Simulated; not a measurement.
# CaLa2Cl2: a trial structure relaxed, part 2 of 2

The task: take a trial cell of CaLa2Cl2 to zero force and stress.

DFT PBE, scalar-relativistic, plane waves, PAW. The steps go on from the part before.

## (4) Final relaxation

The end of the coarse run is made exact in the group found at a tolerance of 0.06 Å and reduced to its primitive cell.

input.yaml reads:

```yaml
crystal:
  lattice:
    - [4.8392139153, 0.0, 0.0]
    - [-2.4196069577, 4.190882185, 0.0]
    - [0.0, 0.0, 9.0766314281]
  atoms:
    - { symbol: Ca, position: [0.0, 0.0, 0.0] }
    - { symbol: La, position: [0.6666666667, 0.3333333333, 0.3497125945] }
    - { symbol: La, position: [0.3333333333, 0.6666666667, 0.6502874055] }
    - { symbol: Cl, position: [0.3333333333, 0.6666666667, 0.326907253] }
    - { symbol: Cl, position: [0.6666666667, 0.3333333333, 0.673092747] }
basis:
  ecutwfc: 420
kpoints:
  mp_grid: { grid: [12, 12, 4] }
hamiltonian:
  xc: pbe
scf:
  occupations: { method: gaussian, width: 0.1 }
output:
  forces: true
  stress: true
  eigenvalues: true
relax:
  adjacent_minimum: "off"
  f_tol: 0.01
  max_steps: 80
  cell: { stress_tol: 0.05 }
```

Command:

```bash
$ dft run input.yaml --threads 1 --pin off --max-ram 2560MiB --backend cpu --events-out ev --progress --plain --runs-dir out
```

Output:

```text
Warning: RAYON_NUM_THREADS=1 ignored (pool sized by the plan → 1); use --threads N
Engine: dft, x86_64-unknown-linux-gnu
Pseudopotentials: kind: paw
Pseudopotential: Ca, paw, valence charge 10, recommended cutoff 420 eV (normal), Ca.paw
Pseudopotential: La, paw, valence charge 11, recommended cutoff 420 eV (normal), La.paw
Pseudopotential: Cl, paw, valence charge 7, recommended cutoff 420 eV (normal), Cl.paw
Functional definition: PBE
  parameter kappa = 0.804
  parameter beta = 0.06672455060314922
  exchange = pbe_x(kappa = kappa, mu = beta*pi^2/3)
  correlation = pbe_c(beta = beta)
Crystal: 5 atoms, lattice volume = 184.079 Å³
Basis set: ecut = 420 eV, 3577 PW (Γ), exchange–correlation on 72×72×128 points (8 copies of the dense FFT grid, shifted against one another)
Bands: 28, of which v1, the nominal top of the filled ones, is band 23 counted from 1 (22 counted from 0)
Symmetry: 12 space group operations
Space group: P-3m1 (ITA 164), of the structure as read, at distance tolerance 5.7e-5 Å
k-points: 69 of 576
Non-local potential: Ca, projectors of the file, l = 0: 3, l = 1: 2, l = 2: 2
Non-local potential: La, projectors of the file, l = 0: 3, l = 1: 2, l = 2: 2, l = 3: 3
Non-local potential: Cl, projectors of the file, l = 0: 2, l = 1: 2, l = 2: 2
PAW form: soft (Blöchl's): semilocal exchange-correlation on the pseudo side does not see the compensation charge
PAW one-centre angular grid: Ca, 110 points (default); XC on 64 Gauss nodes
PAW one-centre angular grid: La, 590 points (default); XC on 64 Gauss nodes
PAW one-centre angular grid: Cl, 110 points (default); XC on 64 Gauss nodes
Initial density: superposition of atomic densities (neutral atoms: chi_scale 0, normalization atom), corrected by the library's trained network
Initial wavefunctions: pseudopotential atomic-orbital guess
Functional: x = pbe(κ = 0.804, μ = 0.2195149727645171), c = pbe(β = 0.06672455060314922)
SCF iter   1: F=—  HF=-16480.637336 eV  |F-HF|=—  |Δ(HF+E_count)|=         —  Δρ=5.56e-3  dr2=6.06e-1  ethr=1.77e-3  ⟨swp⟩=11.7  Hψ=11064  notcnv=0
preconditioner: auto → Kerker (q_TF=auto, 2.165 Å⁻¹)  [metal: Δε(μ)=0.008 eV  Ē_g=5.178 eV  σ=0.100 eV  W_gap=0.04  n_scr=36 (ndim 8)  ℏωp=11.6 eV  f_vac=0.000  D(μ)=7.01/eV (n_scr^D=54)]
SCF iter   2: F=—  HF=-16480.596811 eV  |F-HF|=—  |Δ(HF+E_count)|=   4.05e-2  Δρ=3.07e-3  dr2=1.94e-1  ethr=1.32e-3  ⟨swp⟩=3.7  Hψ=3056  notcnv=0  defer=1
SCF iter   3: F=—  HF=-16480.579009 eV  |F-HF|=—  |Δ(HF+E_count)|=   1.78e-2  Δρ=8.77e-4  dr2=2.00e-3  ethr=4.21e-4  ⟨swp⟩=4.1  Hψ=2925  notcnv=0  defer=4
SCF iter   4: F=—  HF=-16480.579564 eV  |F-HF|=—  |Δ(HF+E_count)|=   5.55e-4  Δρ=3.36e-4  dr2=3.58e-4  ethr=4.36e-6  ⟨swp⟩=2.7  Hψ=3953  notcnv=0
SCF iter   5: F=—  HF=-16480.579621 eV  |F-HF|=—  |Δ(HF+E_count)|=   5.72e-5  Δρ=1.14e-4  dr2=7.08e-5  ethr=7.78e-7  ⟨swp⟩=2.2  Hψ=2487  notcnv=0
SCF iter   6: F=—  HF=-16480.579623 eV  |F-HF|=—  |Δ(HF+E_count)|=   2.14e-6  Δρ=4.63e-5  dr2=9.61e-6  ethr=1.54e-7  ⟨swp⟩=2.3  Hψ=3147  notcnv=0
SCF iter   7: F=—  HF=-16480.579623 eV  |F-HF|=—  |Δ(HF+E_count)|=   5.04e-7  Δρ=1.28e-5  dr2=6.96e-7  ethr=2.09e-8  ⟨swp⟩=2.5  Hψ=3315  notcnv=0
SCF iter   8: F=-16480.579623 eV  HF=-16480.579623 eV  |F-HF|=2.07e-9  |Δ(HF+E_count)|=   5.50e-8  Δρ=4.05e-6  dr2=3.75e-8  ethr=2.17e-10  ⟨swp⟩=13.7  Hψ=11680  notcnv=0
SCF 1 converged in 8 iterations: F = -16480.579623 eV  dr2 = 3.75e-8
relax step   1: F+E_penalty+E_count = -16480.57962269 eV  Δ(F+E_penalty+E_count) = +0.000e0 eV  max|allowed force component| = 3.844e-2 eV/Å  Δτ_max = 0.0000 Å  P = +0.064 GPa  Ω = 184.079 Å³  (8 SCF iters, dr2 threshold 1.00e-7 eV, accepted)
Crystal: 5 atoms, lattice volume = 184.552 Å³
Initial density: handed on by an earlier stage of this run
Initial wavefunctions: those handed on with the density
iter 1 solved again at ethr=1.44e-4 eV; its pass at ethr=3.10e-3 eV (dr2=6.60e-2 eV) is discarded
SCF iter   1: F=—  HF=-16480.586805 eV  |F-HF|=—  |Δ(HF+E_count)|=         —  Δρ=1.73e-3  dr2=6.82e-2  ethr=1.44e-4  ⟨swp⟩=1.1  Hψ=11177  notcnv=0
preconditioner: auto → Kerker (q_TF=auto, 2.164 Å⁻¹)  [metal: Δε(μ)=0.009 eV  Ē_g=5.023 eV  σ=0.100 eV  W_gap=0.05  n_scr=36 (ndim 8)  ℏωp=11.6 eV  f_vac=0.000  D(μ)=7.28/eV (n_scr^D=54)]
SCF iter   2: F=—  HF=-16480.581746 eV  |F-HF|=—  |Δ(HF+E_count)|=   5.06e-3  Δρ=8.50e-4  dr2=1.68e-2  ethr=1.44e-4  ⟨swp⟩=3.2  Hψ=2254  notcnv=0
SCF iter   3: F=—  HF=-16480.580075 eV  |F-HF|=—  |Δ(HF+E_count)|=   1.67e-3  Δρ=2.27e-4  dr2=5.40e-4  ethr=3.64e-5  ⟨swp⟩=2.2  Hψ=2279  notcnv=0
SCF iter   4: F=—  HF=-16480.580095 eV  |F-HF|=—  |Δ(HF+E_count)|=   1.99e-5  Δρ=9.89e-5  dr2=2.41e-5  ethr=1.17e-6  ⟨swp⟩=2.0  Hψ=2458  notcnv=0
SCF iter   5: F=—  HF=-16480.580115 eV  |F-HF|=—  |Δ(HF+E_count)|=   1.96e-5  Δρ=2.98e-5  dr2=6.53e-6  ethr=5.24e-8  ⟨swp⟩=2.3  Hψ=3101  notcnv=0
SCF iter   6: F=—  HF=-16480.580114 eV  |F-HF|=—  |Δ(HF+E_count)|=   2.36e-7  Δρ=9.72e-6  dr2=3.25e-7  ethr=1.42e-8  ⟨swp⟩=2.0  Hψ=2618  notcnv=0
SCF iter   7: F=-16480.580114 eV  HF=-16480.580114 eV  |F-HF|=2.82e-8  |Δ(HF+E_count)|=   3.77e-8  Δρ=2.87e-6  dr2=5.64e-8  ethr=2.01e-10  ⟨swp⟩=12.2  Hψ=11769  notcnv=0
SCF 2 converged in 7 iterations: F = -16480.580114 eV  dr2 = 5.64e-8
relax step   2: F+E_penalty+E_count = -16480.58011438 eV  Δ(F+E_penalty+E_count) = -4.917e-4 eV  max|allowed force component| = 2.018e-2 eV/Å  Δτ_max = 0.0152 Å  P = -0.038 GPa  Ω = 184.552 Å³  energy of the carried Pulay correction = -1.224e-5 eV  (7 SCF iters, dr2 threshold 9.24e-8 eV, accepted)
Crystal: 5 atoms, lattice volume = 184.483 Å³
iter 1 solved again at ethr=4.03e-7 eV; its pass at ethr=3.10e-3 eV (dr2=1.85e-4 eV) is discarded
SCF iter   1: F=—  HF=-16480.580330 eV  |F-HF|=—  |Δ(HF+E_count)|=         —  Δρ=1.64e-4  dr2=2.01e-4  ethr=4.03e-7  ⟨swp⟩=3.2  Hψ=12918  notcnv=0
preconditioner: auto → Kerker (q_TF=auto, 2.165 Å⁻¹)  [metal: Δε(μ)=0.005 eV  Ē_g=5.039 eV  σ=0.100 eV  W_gap=0.03  n_scr=36 (ndim 8)  ℏωp=11.6 eV  f_vac=0.000  D(μ)=6.95/eV (n_scr^D=54)]
SCF iter   2: F=—  HF=-16480.580311 eV  |F-HF|=—  |Δ(HF+E_count)|=   1.91e-5  Δρ=8.82e-5  dr2=4.04e-5  ethr=4.03e-7  ⟨swp⟩=1.8  Hψ=2020  notcnv=0
SCF iter   3: F=—  HF=-16480.580304 eV  |F-HF|=—  |Δ(HF+E_count)|=   6.40e-6  Δρ=3.04e-5  dr2=4.88e-6  ethr=8.78e-8  ⟨swp⟩=2.6  Hψ=3168  notcnv=0
SCF iter   4: F=—  HF=-16480.580315 eV  |F-HF|=—  |Δ(HF+E_count)|=   1.03e-5  Δρ=9.20e-6  dr2=3.82e-7  ethr=1.06e-8  ⟨swp⟩=2.1  Hψ=2502  notcnv=0
SCF iter   5: F=—  HF=-16480.580315 eV  |F-HF|=—  |Δ(HF+E_count)|=   5.51e-9  Δρ=2.52e-6  dr2=5.85e-8  ethr=8.31e-10  ⟨swp⟩=2.7  Hψ=3134  notcnv=0
SCF iter   6: F=-16480.580315 eV  HF=-16480.580315 eV  |F-HF|=1.49e-10  |Δ(HF+E_count)|=  3.46e-10  Δρ=8.44e-7  dr2=2.08e-9  ethr=5.54e-11  ⟨swp⟩=8.9  Hψ=9973  notcnv=0
SCF 3 converged in 6 iterations: F = -16480.580315 eV  dr2 = 2.08e-9
relax step   3: F+E_penalty+E_count = -16480.58031471 eV  Δ(F+E_penalty+E_count) = -2.003e-4 eV  max|allowed force component| = 4.219e-3 eV/Å  Δτ_max = 0.0035 Å  P = +0.012 GPa  Ω = 184.483 Å³  energy of the carried Pulay correction = -1.044e-5 eV  (6 SCF iters, dr2 threshold 2.55e-8 eV, accepted)
Crystal: 5 atoms, lattice volume = 184.817 Å³
iter 1 solved again at ethr=2.29e-6 eV; its pass at ethr=3.10e-3 eV (dr2=1.06e-3 eV) is discarded
SCF iter   1: F=—  HF=-16480.580557 eV  |F-HF|=—  |Δ(HF+E_count)|=         —  Δρ=2.81e-4  dr2=1.04e-3  ethr=2.29e-6  ⟨swp⟩=2.3  Hψ=12716  notcnv=0
preconditioner: auto → Kerker (q_TF=auto, 2.164 Å⁻¹)  [metal: Δε(μ)=0.012 eV  Ē_g=5.041 eV  σ=0.100 eV  W_gap=0.07  n_scr=36 (ndim 8)  ℏωp=11.6 eV  f_vac=0.000  D(μ)=6.97/eV (n_scr^D=54)]
SCF iter   2: F=—  HF=-16480.580468 eV  |F-HF|=—  |Δ(HF+E_count)|=   8.90e-5  Δρ=1.42e-4  dr2=2.32e-4  ethr=2.26e-6  ⟨swp⟩=1.1  Hψ=1940  notcnv=0
SCF iter   3: F=—  HF=-16480.580435 eV  |F-HF|=—  |Δ(HF+E_count)|=   3.29e-5  Δρ=5.70e-5  dr2=4.28e-5  ethr=5.04e-7  ⟨swp⟩=2.3  Hψ=3423  notcnv=0
SCF iter   4: F=—  HF=-16480.580431 eV  |F-HF|=—  |Δ(HF+E_count)|=   4.60e-6  Δρ=2.14e-5  dr2=1.66e-6  ethr=9.30e-8  ⟨swp⟩=2.4  Hψ=2841  notcnv=0
SCF iter   5: F=—  HF=-16480.580443 eV  |F-HF|=—  |Δ(HF+E_count)|=   1.22e-5  Δρ=8.30e-6  dr2=2.40e-7  ethr=3.61e-9  ⟨swp⟩=2.0  Hψ=2922  notcnv=0
SCF iter   6: F=—  HF=-16480.580443 eV  |F-HF|=—  |Δ(HF+E_count)|=   2.15e-8  Δρ=2.36e-6  dr2=2.35e-8  ethr=5.22e-10  ⟨swp⟩=2.0  Hψ=2799  notcnv=0
SCF iter   7: F=-16480.580443 eV  HF=-16480.580443 eV  |F-HF|=3.60e-10  |Δ(HF+E_count)|=   5.17e-9  Δρ=6.74e-7  dr2=1.23e-9  ethr=1.47e-11  ⟨swp⟩=10.0  Hψ=10558  notcnv=0
SCF 4 converged in 7 iterations: F = -16480.580443 eV  dr2 = 1.23e-9
relax step   4: F+E_penalty+E_count = -16480.58044280 eV  Δ(F+E_penalty+E_count) = -1.281e-4 eV  max|allowed force component| = 7.158e-4 eV/Å  Δτ_max = 0.0045 Å  P = +0.007 GPa  Ω = 184.817 Å³  energy of the carried Pulay correction = -1.907e-5 eV  (7 SCF iters, dr2 threshold 6.78e-9 eV, accepted)
Initial wavefunctions: pseudopotential atomic-orbital guess (no wavefunctions were taken with the density)
iter 1 solved again at ethr=1.88e-6 eV; its pass at ethr=3.10e-3 eV (dr2=8.65e-4 eV) is discarded
SCF iter   1: F=—  HF=-16480.580450 eV  |F-HF|=—  |Δ(HF+E_count)|=         —  Δρ=5.79e-6  dr2=1.31e-8  ethr=1.88e-6  ⟨swp⟩=6.9  Hψ=17532  notcnv=1
eigensolver tolerance schedule: the retry pair's looser diagonalisation over-reported the residual by 66089.25 of it (diagonalisation noise at an unbounded share of the residual, at the tolerance the schedule requests for it); recorded, not acted on — ethr = c·dr2/N_el stays at c = 1.0e-1
preconditioner: auto → Kerker (q_TF=auto, 2.164 Å⁻¹)  [metal: Δε(μ)=0.010 eV  Ē_g=5.040 eV  σ=0.100 eV  W_gap=0.06  n_scr=36 (ndim 8)  ℏωp=11.6 eV  f_vac=0.000  D(μ)=6.94/eV (n_scr^D=54)]
SCF iter   2: F=—  HF=-16480.580460 eV  |F-HF|=—  |Δ(HF+E_count)|=   9.85e-6  Δρ=3.03e-6  dr2=6.72e-9  ethr=2.85e-11  ⟨swp⟩=4.5  Hψ=6493  notcnv=0
SCF iter   3: F=—  HF=-16480.580460 eV  |F-HF|=—  |Δ(HF+E_count)|=   6.73e-8  Δρ=2.01e-6  dr2=1.74e-9  ethr=1.46e-11  ⟨swp⟩=2.0  Hψ=2084  notcnv=0
SCF iter   4: F=—  HF=-16480.580460 eV  |F-HF|=—  |Δ(HF+E_count)|=   6.07e-8  Δρ=3.04e-7  dr2=2.02e-10  ethr=3.78e-12  ⟨swp⟩=2.9  Hψ=3525  notcnv=0
SCF iter   5: F=-16480.580460 eV  HF=-16480.580460 eV  |F-HF|=1.09e-11  |Δ(HF+E_count)|=  8.95e-10  Δρ=7.10e-8  dr2=1.80e-11  ethr=1.00e-12  ⟨swp⟩=6.2  Hψ=8599  notcnv=0
SCF 5 converged in 5 iterations: F = -16480.580460 eV  dr2 = 1.80e-11
relax step   5: F+E_penalty+E_count = -16480.58046015 eV  Δ(F+E_penalty+E_count) = -1.734e-5 eV  max|allowed force component| = 7.271e-4 eV/Å  Δτ_max = 0.0000 Å  P = +0.007 GPa  Ω = 184.817 Å³  stress off target by 2.71e-2 GPa  SCF on the basis re-selected at this cell (its energy is not comparable with the rows above)  (5 SCF iters)
basis re-selected at this cell: Δ(F+E_penalty+E_count) = -1.734e-5 eV, ΔP = +0.000 GPa vs the last step (what re-selecting the basis moved, of the pressure what is left beyond the Pulay correction that the steps carried, after the strain that the cell walked since its last selection, with what the two solves' SCF thresholds leave and, on support functions, any second-order correction that the steps lacked; it is no measure of the basis error at this ecutwfc). This SCF's stress stands 2.71e-2 GPa from its target on what of the cell is left free (relax.cell.stress_tol is 5.00e-2 GPa) and its largest allowed force component is 7.27e-4 eV/Å (relax.f_tol is 1.00e-2 eV/Å): within both
SCF converged after 5 iterations
Free energy (F): -16480.580460 eV
Harris-Foulkes:  -16480.580460 eV  (|F-HF|=1.09e-11)
Internal energy: -16480.545748 eV  (E = F + TS)
E sigma→0 (E₀):  -16480.563104 eV
Entropy (-TS):   -0.034712 eV (-6.942 meV/atom)
Fermi energy:    7.237051 eV
--- Per-component energies (eV) ---
  E_band       = -388.094947
  E_kinetic    = 981.626059
  E_local      = -2565.215509  (includes V_loc(G=0)·N_el)
  E_nonlocal   = 313.966446
  E_hartree    = 887.431842
  E_xc         = -626.920335
  E_vxc        = -706.267616  (∫ρ·V_xc dr)
  E_paw        = -13011.306115  (= ΣΔE_a)
  E_vpaw       = -187.068154  (= ΣTr[D̂ρ^β])
  E_aug_tail   = 0.000173  (compensation charges beyond the density's cutoff)
  E_ewald      = -2460.128309
  E_smearing   = -0.034712  (= −TS)
  E_closure    = -0.000000  (closes the sum)
  Σ components = -16480.580460   (vs F -16480.580460, Δ=0.00e0)
--- Forces (eV/Å), atoms counted from 1 ---
  atom   1  Ca     0.00000000    -0.00000000     0.00000000
  atom   2  La     0.00000000     0.00000000     0.00072711
  atom   3  La    -0.00000000    -0.00000000    -0.00072711
  atom   4  Cl    -0.00000000    -0.00000000     0.00060462
  atom   5  Cl     0.00000000     0.00000000    -0.00060462
  max |Σ_I F_I| component: 2.78e-17 eV/Å
--- Stress (GPa, compression-positive) ---
       -0.003489      -0.000000       0.000000
       -0.000000      -0.003489       0.000000
        0.000000       0.000000       0.027099
  P = ⅓ Tr σ = 0.0067 GPa (0.067 kbar)
--- Band table (eV; the first three rows and the last of 69) ---
  k-point 0: bands = ["-35.7433", "-26.2705", "-26.2016", "-16.7039", "-16.6869", "-16.6869", "-10.9682", "-10.8497", "-10.1272", "-10.1272", "-9.9871", "-9.9683", "-9.9683", "-9.4692", "0.6557", "0.6557", "0.8096", "0.8096", "1.0309", "1.2549", "4.7725", "6.9133", "7.3985", "7.3985", "7.5681", "8.3377", "8.3377", "8.3833"]
  k-point 1: bands = ["-35.7433", "-26.2705", "-26.2016", "-16.7039", "-16.6869", "-16.6869", "-10.9691", "-10.8498", "-10.1271", "-10.1271", "-9.9855", "-9.9683", "-9.9683", "-9.4693", "0.6543", "0.6543", "0.8111", "0.8111", "0.9820", "1.2762", "4.9913", "6.7267", "7.4579", "7.4579", "7.5352", "8.3038", "8.3038", "8.3322"]
  k-point 2: bands = ["-35.7433", "-26.2705", "-26.2016", "-16.7039", "-16.6869", "-16.6869", "-10.9700", "-10.8499", "-10.1271", "-10.1271", "-9.9839", "-9.9684", "-9.9684", "-9.4694", "0.6529", "0.6529", "0.8125", "0.8125", "0.9405", "1.2908", "5.2987", "6.3976", "7.5301", "7.5301", "7.6638", "8.0289", "8.2559", "8.2559"]
  k-point 68: bands = ["-35.7429", "-26.2231", "-26.2231", "-16.7027", "-16.6927", "-16.6927", "-11.7784", "-11.7784", "-10.2888", "-10.0468", "-9.9221", "-9.9221", "-8.7187", "-8.7187", "0.6332", "0.6332", "1.0122", "1.0122", "1.4357", "1.5582", "6.2227", "6.4428", "6.4846", "7.4215", "7.4215", "8.1118", "8.1118", "8.1614"]
--- Relaxed structure (4 steps of the walk, 4 accepted, 1 SCFs on fresh bases) ---
  F+E_penalty+E_count = -16480.58046015 eV   max|allowed force component| = 7.271e-4 eV/Å   (the final SCF, on the basis selected at the relaxed cell)
  cell:  # Å, volume = 184.8168 Å³
    - [4.839017876719221, 2.8866394374951707e-11, 1.0872545656607926e-18]
    - [-2.419508938384609, 4.190712410591447, -1.0872545656607913e-18]
    - [2.039300004872916e-18, -1.1773904067555656e-18, 9.113735889208671]
  atoms:
    - { symbol: Ca, position: [-1.5795360282468106e-34, -9.956968552669836e-36, 7.644789764653622e-20] }
    - { symbol: La, position: [0.6666666666666667, 0.3333333333333334, 0.3486266004642707] }
    - { symbol: La, position: [0.3333333333333334, 0.6666666666666667, 0.6513733995357294] }
    - { symbol: Cl, position: [0.3333333333333334, 0.6666666666666667, 0.32842102346848323] }
    - { symbol: Cl, position: [0.6666666666666667, 0.3333333333333334, 0.6715789765315168] }
```

Wall time 62 s (1 thread of Intel Xeon 6975P-C (Granite Rapids), shared host); peak memory 0.66 GiB.

Step by step:

| step | energy from step 1 (eV/cell) | largest force component (eV/Å) | pressure (GPa) | volume (Å³) |
| --- | --- | --- | --- | --- |
| 1 | 0.0000 | 0.0384 | 0.06 | 184.08 |
| 2 | -0.0005 | 0.0202 | -0.04 | 184.55 |
| 3 | -0.0007 | 0.0042 | 0.01 | 184.48 |
| 4 | -0.0008 | 0.0007 | 0.01 | 184.82 |
| 5 | -0.0008 | 0.0007 | 0.01 | 184.82 |

Step 1 is the start. Step 5 repeats the geometry before it on a plane-wave basis chosen anew for that cell, so its energy need not be comparable with the rows above.

|  | before | after | change |
| --- | --- | --- | --- |
| a (Å) | 4.839 | 4.839 | 0.0 % |
| b (Å) | 4.839 | 4.839 | 0.0 % |
| c (Å) | 9.077 | 9.114 | +0.4 % |
| volume (Å³/atom) | 36.82 | 36.96 | +0.4 % |
| shortest distance (Å) | 2.802 | 2.800 | -0.1 % |
| space group (0.01 Å) | P-3m1 | P-3m1 | same |

Forces and stress were held to the start's 12 operations: a distortion of lower symmetry was not tested.

## (5) Variant: xc_grid 1

input.yaml reads:

```yaml
crystal:
  lattice:
    - [4.8390178767, 0.0, 0.0]
    - [-2.4195089384, 4.1907124106, 0.0]
    - [0.0, 0.0, 9.1137358892]
  atoms:
    - { symbol: Ca, position: [0.0, 0.0, 0.0] }
    - { symbol: La, position: [0.6666666667, 0.3333333333, 0.3486266005] }
    - { symbol: La, position: [0.3333333333, 0.6666666667, 0.6513733995] }
    - { symbol: Cl, position: [0.3333333333, 0.6666666667, 0.3284210235] }
    - { symbol: Cl, position: [0.6666666667, 0.3333333333, 0.6715789765] }
basis:
  ecutwfc: 420
  xc_grid: 1
kpoints:
  mp_grid: { grid: [12, 12, 4] }
hamiltonian:
  xc: pbe
scf:
  occupations: { method: gaussian, width: 0.1 }
output:
  forces: true
  eigenvalues: true
  stress: true
```

Command:

```bash
$ dft run input.yaml --threads 1 --pin off --max-ram 2560MiB --backend cpu --events-out ev --progress --plain --runs-dir out
```

Output, shortened:

```text
Warning: RAYON_NUM_THREADS=1 ignored (pool sized by the plan → 1); use --threads N
[...]
Pseudopotentials: kind: paw
Pseudopotential: Ca, paw, valence charge 10, recommended cutoff 420 eV (normal), Ca.paw
Pseudopotential: La, paw, valence charge 11, recommended cutoff 420 eV (normal), La.paw
Pseudopotential: Cl, paw, valence charge 7, recommended cutoff 420 eV (normal), Cl.paw
Functional definition: PBE
[...]
Crystal: 5 atoms, lattice volume = 184.817 Å³
[...]
  atom   2  La     0.00000000    -0.00000000     0.00105079
  atom   3  La    -0.00000000     0.00000000    -0.00105079
  atom   4  Cl    -0.00000000     0.00000000     0.00043692
  atom   5  Cl     0.00000000    -0.00000000    -0.00043692
[...]
--- Stress (GPa, compression-positive) ---
       -0.003449      -0.000000      -0.000000
       -0.000000      -0.003449      -0.000000
        0.000000      -0.000000       0.026848
  P = ⅓ Tr σ = 0.0066 GPa (0.066 kbar)
--- Band table (eV; the first three rows and the last of 69) ---
[... band rows left out ...]
[...]
```

Run time: 15 s. Hardware: 1 thread of Intel Xeon 6975P-C (Granite Rapids), shared host; peak memory 0.62 GiB.

| run | ending | energy change | pressure (GPa) | gap (eV) | force (eV/Å) | cycles | time |
| --- | --- | --- | --- | --- | --- | --- | --- |
| step 4 | converged | 0 | 0.0 | 0.00 | 0.00 | - | 62 s |
| variant | converged | 0.0 meV/atom | 0.0 | 0.00 | 0.00 | 8 | 15 s |

Changing the numerical grids leaves the energy as it was (0.0 meV/atom).

## (6) What came out

What follows sums up all 2 parts. Changes of volume or cell count from the first structure of part 1.

| quantity | value |
| --- | --- |
| symmetry at the end (tolerance 0.05 Å) | space group P-3m1 (No. 164) |
| conventional cell | a = 4.839 Å, b = 4.839 Å, c = 9.114 Å, α = 90.00°, β = 90.00°, γ = 120.00° |
| volume | 36.96 Å³/atom |
| energy over the elements (uncorrected; H, N, O, F and Cl as molecules) | -0.92 eV/atom |
| gap on the mesh | none (metal) |

**Reading.** The space group P-3m1 (No. 164) is kept, and the volume per atom grows by 15.3 % from the first guess. It lies below the elements, which doesn't yet make it stable: competing phases were not computed in this session. No finished test with a distortion of lower symmetry is shown, so the end may be a saddle point. Spin-orbit coupling is left out for La.
